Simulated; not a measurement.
# SiGeH5 (doublet): trial inputs and their diagnosis at a displaced geometry (v1)

2 inputs are run for SiGeH5 (doublet) as typed; the log has to tell whether the result can be used and what must change.

Program: an electronic-structure code, Gaussian basis. Level of theory: the settings change from run to run. These are calculated values, not measurements.

21 further runs of the same task are left out: 9 that didn't finish, 12 set aside as unsound or not needed. Runs told in other sessions of the task aren't counted.

**1. The geometry**

The geometry is a PBE0/def2-TZVP stationary point (not a proven minimum) with its atoms shifted at random (size 0.040 Å). No spin-orbit coupling is included. The filled d shell of Ge may be among the frozen orbitals whatever the setting's name suggests.

7 atoms, charge 0, spin multiplicity 2.

Atoms are counted from 1 here; the program's logs count them from 0.

Bond lengths: Si1–Ge2 2.383 Å, Si1–H3 1.452 Å, Si1–H4 1.441 Å, Ge2–H5 1.618 Å, Ge2–H6 1.519 Å, Ge2–H7 1.488 Å. Angles: Ge2–Si1–H3 111.4°, Ge2–Si1–H4 113.7°, H3–Si1–H4 110.2°, Si1–Ge2–H5 110.5°, Si1–Ge2–H6 113.5°, Si1–Ge2–H7 111.4°, H5–Ge2–H6 109.3°, H5–Ge2–H7 104.1°, H6–Ge2–H7 107.5°.

**2. Input 1**

File in.yaml:

```yaml
crystal:
  periodic: [false, false, false]
  atoms:
    - {symbol: Si, position_ang: [-0.079737, 0.010605, 1.708637]}
    - {symbol: Ge, position_ang: [0.017202, -0.005538, -0.672243]}
    - {symbol: H, position_ang: [0.562019, -1.163082, 2.273511]}
    - {symbol: H, position_ang: [0.459243, 1.207812, 2.303314]}
    - {symbol: H, position_ang: [-0.791145, 1.256142, -1.281529]}
    - {symbol: H, position_ang: [1.433648, -0.005881, -1.221276]}
    - {symbol: H, position_ang: [-0.681678, -1.191413, -1.236833]}
basis:
  gaussian: {orbitals: def2-mTZVP}
magnetization: {spin_polarized: false, initial_magnetization: 1}
hamiltonian: {xc: pbe0}
correlation: {active_space: {window: {electrons: 3, orbitals: 3}}}
```

The run is started by

```sh
$ dft run in.yaml --threads 1 --pin off --events-out ev --progress --plain --max-ram 2393MiB
```

Output:

```text
Error: invalid value for `correlation.active_space`: it starts from restricted Hartree–Fock orbitals; set hamiltonian.xc: hf without magnetization.spin_polarized
```

It took 0.03 s on 1 thread of AMD EPYC 7B13, shared host.

What is wrong: The run was refused. An active space is asked on a functional's orbitals. Fix: start from Hartree-Fock.

**3. Input 2**

File in.yaml:

```yaml
crystal:
  periodic: [false, false, false]
  atoms:
    - {symbol: Si, position_ang: [0.317202, 0.044462, -0.672243]}
    - {symbol: Ge, position_ang: [0.017202, -0.005538, -0.672243]}
    - {symbol: H, position_ang: [0.562019, -1.163082, 2.273511]}
    - {symbol: H, position_ang: [0.459243, 1.207812, 2.303314]}
    - {symbol: H, position_ang: [-0.791145, 1.256142, -1.281529]}
    - {symbol: H, position_ang: [1.433648, -0.005881, -1.221276]}
    - {symbol: H, position_ang: [-0.681678, -1.191413, -1.236833]}
basis:
  gaussian: {orbitals: 6-31G}
magnetization: {spin_polarized: true, initial_magnetization: 1}
correlation: {method: bccd, electrons: valence, diis_vectors: 4}
scf: {omitted_lower_state_checks: [cluster_reference]}
```

Launched as before.

Output, shortened:

```text
Functional definition: HF
  name "HF"
  cite "Fock, Z. Phys. 61, 126 (1930) doi:10.1007/BF01340294"
  parent pbe
[...]
583 factors; integrals over basis functions are off by at most 2.8e-4 eV
[...]
a density is far from that of the atoms, so the factors are made again for it
673 factors; integrals over basis functions are off by at most 1.1e-4 eV
[...]
mean field -60573.65657809 eV, -2226.0408209456 hartree, gradient 2.6e-6 eV, S^2 1.717031; 7 other end points of the search recorded, 0 dependent functions left out
14 core orbitals not correlated, not the lowest: weight in the atoms' cores, before any rotation towards them, 0.812 or more for the frozen orbitals, at most 0.123 for the correlated occupied ones
reference -60573.65657809 eV, -2226.0408209456 hartree; 12, 11 occupied and 26, 27 virtual orbitals, 673 factors
second order -2.90278779 eV of doubles, -0.00000000 eV of singles
cycle   1  -3.26035968 eV  change   -3.6e-1 eV  update   6.1e-2
[...]
cycle  39  -3.57945295 eV  change    1.9e-5 eV  update   1.5e-5
Total energy: -60577.23603104 eV, -2226.1723634153 hartree
Checks for a lower state left out: cluster_reference
```

It took 14 s on 1 thread of AMD EPYC 7B13, shared host.

Diagnosis: The run converged, which proves nothing about the input. One atom lies on top of another. The shortest distance is 0.30 Å, against 1.44 Å in the geometry of step 1. Its energy belongs to another geometry. Fix: restore its position.

**4. Summary**

```
input                   level      ended                                                cause    time
    1  CASSCF(3,3)/def2-mTZVP    refused  an active space is asked on a functional's orbitals  0.03 s
    2       BCCD on UHF/6-31G  converged                      one atom lies on top of another    14 s
```

1 refused, 1 converged. The input that converges on a wrong geometry or spin is the dangerous one: no error points at it, so geometry and ⟨S²⟩ have to be checked.
